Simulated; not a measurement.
**H5HfNO3: a spread of methods and bases**

Aim: run H5HfNO3 under a spread of inputs, and see what each costs and gives.

The runs use an electronic-structure code, Gaussian basis; the settings change from run to run.

1 further run of the same task is left out (for a known fault of the program).

## (1) The geometry

The structure was relaxed beforehand with PBE0-D4 in a triple-zeta def2 set. Hf takes a core potential in def2 sets; no spin-orbit term is included.

10 atoms, charge 0, spin multiplicity 1.

Atoms are counted from 1 here; the program's logs count them from 0.

Bond lengths: N1–Hf2 2.042 Å, N1–H6 1.010 Å, N1–H7 1.010 Å, Hf2–O3 1.936 Å, Hf2–O4 1.936 Å, Hf2–O5 1.945 Å, O3–H8 0.951 Å, O4–H9 0.951 Å, O5–H10 0.952 Å. Angles: Hf2–N1–H6 125.5°, Hf2–N1–H7 125.5°, H6–N1–H7 108.8°, N1–Hf2–O3 106.9°, N1–Hf2–O4 106.9°, N1–Hf2–O5 111.1°, O3–Hf2–O4 115.0°, O3–Hf2–O5 108.5°, O4–Hf2–O5 108.5°, Hf2–O3–H8 156.0°, Hf2–O4–H9 155.8°, Hf2–O5–H10 146.4°.

Coordinates:

```
atom    x (Å)    y (Å)    z (Å)
  N1  -1.3991   0.2554  -1.0637
 Hf2   0.1743  -0.0779   0.1938
  O3   0.5981  -1.9633   0.0758
  O4  -0.3702   0.5307   1.9494
  O5   1.7367   0.9415  -0.3553
  H6  -1.6297  -0.2995  -1.8752
  H7  -2.1160   0.9545  -0.9341
  H8   1.1441  -2.7379   0.1560
  H9  -0.2401   0.8418   2.8387
 H10   2.1019   1.5548  -0.9855
```

## (2) r2SCANh/def2-TZVPD

Set apart from the defaults: relativity set to none.

Input file in.yaml:

```yaml
crystal:
  periodic: [false, false, false]
  atoms:
    - {symbol: N, position_ang: [-1.399103, 0.255370, -1.063692]}
    - {symbol: Hf, position_ang: [0.174257, -0.077865, 0.193794]}
    - {symbol: O, position_ang: [0.598080, -1.963297, 0.075819]}
    - {symbol: O, position_ang: [-0.370216, 0.530667, 1.949403]}
    - {symbol: O, position_ang: [1.736716, 0.941492, -0.355270]}
    - {symbol: H, position_ang: [-1.629703, -0.299495, -1.875154]}
    - {symbol: H, position_ang: [-2.116031, 0.954450, -0.934105]}
    - {symbol: H, position_ang: [1.144146, -2.737881, 0.155995]}
    - {symbol: H, position_ang: [-0.240083, 0.841762, 2.838720]}
    - {symbol: H, position_ang: [2.101947, 1.554785, -0.985511]}
basis:
  gaussian: {orbitals: def2-TZVPD}
hamiltonian: {xc: {name: r2SCANh}, pseudopotentials: {relativity: none}}
output: {forces: true}
```

Command:

```console
> dft run in.yaml --threads 4 --pin off --events-out ev --progress --plain --max-ram 10444MiB
```

Output, cut to the lines that bear on the results:

```text
Functional definition: r2SCANh
  name "r2SCANh"
  cite "Bursch, Neugebauer, Ehlert & Grimme, J. Chem. Phys. 156, 134105 (2022) doi:10.1063/5.0086040"
  cite "Furness, Kaplan, Ning, Perdew & Sun, J. Phys. Chem. Lett. 11, 8208 (2020) doi:10.1021/acs.jpclett.0c02405"
  cite "Furness, Kaplan, Ning, Perdew & Sun, J. Phys. Chem. Lett. 11, 9248 (2020) doi:10.1021/acs.jpclett.0c03077"
  parent r2scan
[...]
1353 factors; their error is unknown
[...]
mean field -9025.37655169 eV, -331.6764706548 hartree, gradient 7.4e-5 eV, S^2 0.000000; 0 other end points of the search recorded, 0 dependent functions left out
[...]
reference -9025.37657620 eV, -331.6764715555 hartree; 24, 24 occupied and 221, 221 virtual orbitals, 1353 factors
Total energy: -9025.37657620 eV, -331.6764715555 hartree
Atom 0 at    -1.399103     0.255370    -1.063692 Å, force    -0.033283    -0.006771    -0.008553 eV/Å
Atom 1 at     0.174257    -0.077865     0.193794 Å, force     0.004534     0.010285    -0.012267 eV/Å
Atom 2 at     0.598080    -1.963297     0.075819 Å, force     0.002868    -0.067422    -0.008646 eV/Å
Atom 3 at    -0.370216     0.530667     1.949403 Å, force    -0.031278     0.019625     0.055721 eV/Å
Atom 4 at     1.736716     0.941492    -0.355270 Å, force     0.059999     0.028985    -0.007599 eV/Å
Atom 5 at    -1.629703    -0.299495    -1.875154 Å, force    -0.024730     0.030122     0.004971 eV/Å
Atom 6 at    -2.116031     0.954450    -0.934105 Å, force    -0.005829    -0.019945    -0.033232 eV/Å
Atom 7 at     1.144146    -2.737881     0.155995 Å, force     0.011507    -0.022179     0.001919 eV/Å
Atom 8 at    -0.240083     0.841762     2.838720 Å, force     0.000118     0.007801     0.025237 eV/Å
Atom 9 at     2.101947     1.554785    -0.985511 Å, force     0.016093     0.019500    -0.017550 eV/Å
Dipole moment:     0.089708     0.053083    -0.024383 e Å
```

Wall time 7 s (4 threads of Arm Neoverse V2, shared host); peak memory 0.74 GiB.

Largest force 0.068 eV/Å, dipole 0.51 D.

## (3) wB97M-V/def2-TZVPD

Set apart from the defaults: coordinates scaled by 0.96, high accuracy, the search for lower states set to full.

Input file in.yaml:

```yaml
crystal:
  periodic: [false, false, false]
  atoms:
    - {symbol: N, position_ang: [-1.343139, 0.245155, -1.021144]}
    - {symbol: Hf, position_ang: [0.167286, -0.074751, 0.186042]}
    - {symbol: O, position_ang: [0.574157, -1.884765, 0.072786]}
    - {symbol: O, position_ang: [-0.355407, 0.509441, 1.871427]}
    - {symbol: O, position_ang: [1.667247, 0.903833, -0.341059]}
    - {symbol: H, position_ang: [-1.564515, -0.287515, -1.800148]}
    - {symbol: H, position_ang: [-2.031390, 0.916272, -0.896741]}
    - {symbol: H, position_ang: [1.098381, -2.628366, 0.149755]}
    - {symbol: H, position_ang: [-0.230479, 0.808092, 2.725171]}
    - {symbol: H, position_ang: [2.017869, 1.492594, -0.946090]}
basis:
  gaussian: {orbitals: def2-TZVPD}
hamiltonian: {xc: {name: wB97M-V}}
accuracy: high
scf: {lower_state_search: full}
output: {forces: true}
```

The command is unchanged.

Output, cut to the lines that bear on the results:

```text
Functional definition: wB97M-V
  name "wB97M-V"
  cite "Mardirossian & Head-Gordon, J. Chem. Phys. 144, 214110 (2016) doi:10.1063/1.4952647"
  cite "Becke, J. Chem. Phys. 107, 8554 (1997) doi:10.1063/1.475007"
  cite "Vydrov & Van Voorhis, J. Chem. Phys. 133, 244103 (2010) doi:10.1063/1.3521275"
  # Of w^i u^j: cxij and so on, Table III.
[...]
  gx(w, u) = 1 - cx + cx01*u + cx10*w
  gss(w, u) = css00 + css04*u^4 + css10*w + css20*w^2 + css43*w^4*u^3
  gos(w, u) = cos00 + cos10*w + (cos20 + cos21*u)*w^2 + (cos60 + cos61*u)*w^6
[...]
      + integral(e_c_pw_mod_opposite_spin*gos(b97_w_opposite, b97_u_opposite)) + vv10(b, c)
4035 factors; integrals over basis functions are off by at most 1.1e-6 eV
656 factors; integrals over basis functions are off by at most 1.1e-7 eV
[...]
Atom 0 at    -1.343139     0.245155    -1.021144 Å, force    -0.006046     0.099590    -0.136731 eV/Å
Atom 1 at     0.167286    -0.074751     0.186042 Å, force    -0.315316    -0.006834    -0.153241 eV/Å
Atom 2 at     0.574157    -1.884765     0.072786 Å, force    -0.611300    -0.879413    -0.318183 eV/Å
Atom 3 at    -0.355407     0.509441     1.871427 Å, force    -1.018057     0.135498     0.456105 eV/Å
Atom 4 at     1.667247     0.903833    -0.341059 Å, force     1.284009     0.010132     0.656275 eV/Å
Atom 5 at    -1.564515    -0.287515    -1.800148 Å, force    -0.507607    -1.139726    -1.723121 eV/Å
Atom 6 at    -2.031390     0.916272    -0.896741 Å, force    -1.520656     1.470678     0.235218 eV/Å
Atom 7 at     1.098381    -2.628366     0.149755 Å, force     1.358916    -2.154355     0.169554 eV/Å
Atom 8 at    -0.230479     0.808092     2.725171 Å, force     0.210742     0.838016     2.403550 eV/Å
Atom 9 at     2.017869     1.492594    -0.946090 Å, force     1.125316     1.626416    -1.589426 eV/Å
Dipole moment:     0.103739     0.048620    -0.011210 e Å
```

Run time: 2.8 min. Hardware: 4 threads of Arm Neoverse V2, shared host; peak memory 2.5 GiB.

Largest force 2.554 eV/Å, dipole 0.55 D.

## (4) wB97/def2-TZVP

This run has atoms shaken by 0.15 Å.

Input file in.yaml:

```yaml
crystal:
  periodic: [false, false, false]
  atoms:
    - {symbol: N, position_ang: [-1.553327, 0.246984, -1.068388]}
    - {symbol: Hf, position_ang: [0.266042, -0.094033, 0.035616]}
    - {symbol: O, position_ang: [0.843322, -1.807867, 0.058904]}
    - {symbol: O, position_ang: [-0.225691, 0.557767, 1.777459]}
    - {symbol: O, position_ang: [1.882257, 1.055070, -0.347649]}
    - {symbol: H, position_ang: [-1.654771, -0.225528, -1.685802]}
    - {symbol: H, position_ang: [-2.327973, 0.970273, -0.808568]}
    - {symbol: H, position_ang: [1.163961, -2.907773, 0.120849]}
    - {symbol: H, position_ang: [-0.282821, 0.953062, 2.887158]}
    - {symbol: H, position_ang: [2.014123, 1.283643, -0.932422]}
basis:
  gaussian: {orbitals: def2-TZVP}
hamiltonian: {xc: {name: wB97}}
```

Launched as before.

Output, cut to the lines that bear on the results:

```text
Functional definition: wB97
  name "wB97"
  cite "Chai & Head-Gordon, J. Chem. Phys. 128, 084106 (2008) doi:10.1063/1.2834918"
  cite "Becke, J. Chem. Phys. 107, 8554 (1997) doi:10.1063/1.475007"
[...]
  # The coefficients of nought are those of the uniform gas.
[...]
      + integral(e_c_pw_opposite_spin*poly(b97_u_opposite, 1, cos1, cos2, cos3, cos4))
1173 factors; their error is unknown
396 factors; integrals over basis functions are off by at most 2.2e-5 eV
[...]
mean field -9017.72530907 eV, -331.3952926746 hartree, gradient 2.4e-5 eV, S^2 0.000000; 0 other end points of the search recorded, 0 dependent functions left out
reference -9017.72529734 eV, -331.3952922435 hartree; 24, 24 occupied and 170, 170 virtual orbitals, 1173 factors
Total energy: -9017.72529734 eV, -331.3952922435 hartree
```

It took 4.1 s on 4 threads of Arm Neoverse V2, shared host; peak memory 0.51 GiB.

## (5) SPW92/def2-TZVPP

Set apart from the defaults: a point charge of 2.00 e beside it.

Input file in.yaml:

```yaml
crystal:
  periodic: [false, false, false]
  atoms:
    - {symbol: N, position_ang: [-1.399103, 0.255370, -1.063692]}
    - {symbol: Hf, position_ang: [0.174257, -0.077865, 0.193794]}
    - {symbol: O, position_ang: [0.598080, -1.963297, 0.075819]}
    - {symbol: O, position_ang: [-0.370216, 0.530667, 1.949403]}
    - {symbol: O, position_ang: [1.736716, 0.941492, -0.355270]}
    - {symbol: H, position_ang: [-1.629703, -0.299495, -1.875154]}
    - {symbol: H, position_ang: [-2.116031, 0.954450, -0.934105]}
    - {symbol: H, position_ang: [1.144146, -2.737881, 0.155995]}
    - {symbol: H, position_ang: [-0.240083, 0.841762, 2.838720]}
    - {symbol: H, position_ang: [2.101947, 1.554785, -0.985511]}
basis:
  gaussian: {orbitals: def2-TZVPP, point_charges: [{charge: 2.00, position_ang: [5.792, 0.359, 0.520]}]}
hamiltonian: {xc: {name: SPW92}}
```

Launched as before.

Output:

```text
Functional definition: SPW92
  name "SPW92"
  cite "Dirac, Proc. Camb. Phil. Soc. 26, 376 (1930) doi:10.1017/S0305004100016108"
  cite "Slater, Phys. Rev. 81, 385 (1951) doi:10.1103/PhysRev.81.385"
  cite "Perdew & Wang, Phys. Rev. B 45, 13244 (1992) doi:10.1103/PhysRevB.45.13244"
  exchange = slater_x
  correlation = pw_c
1261 factors; their error is unknown
mean field evaluation 1: about -8939.8210 eV, gradient 1.4e2 eV
mean field evaluation 2: about -8743.1078 eV, gradient 3.1e2 eV
mean field evaluation 4: about -8967.7820 eV, gradient 3.9e1 eV
mean field evaluation 8: about -8970.6411 eV, gradient 7.2e-1 eV
mean field evaluation 16: about -8970.6366 eV, gradient 3.8e-4 eV
mean field -8970.63658833 eV, -329.6648141053 hartree, gradient 4.2e-5 eV, S^2 0.000000; 0 other end points of the search recorded, 0 dependent functions left out
reference -8970.63663309 eV, -329.6648157503 hartree; 24, 24 occupied and 226, 226 virtual orbitals, 1261 factors
Total energy: -8970.63663309 eV, -329.6648157503 hartree
```

Run time: 1.1 s. Hardware: 4 threads of Arm Neoverse V2, shared host; peak memory 0.51 GiB.

(Part 1 of 2 ends here.)
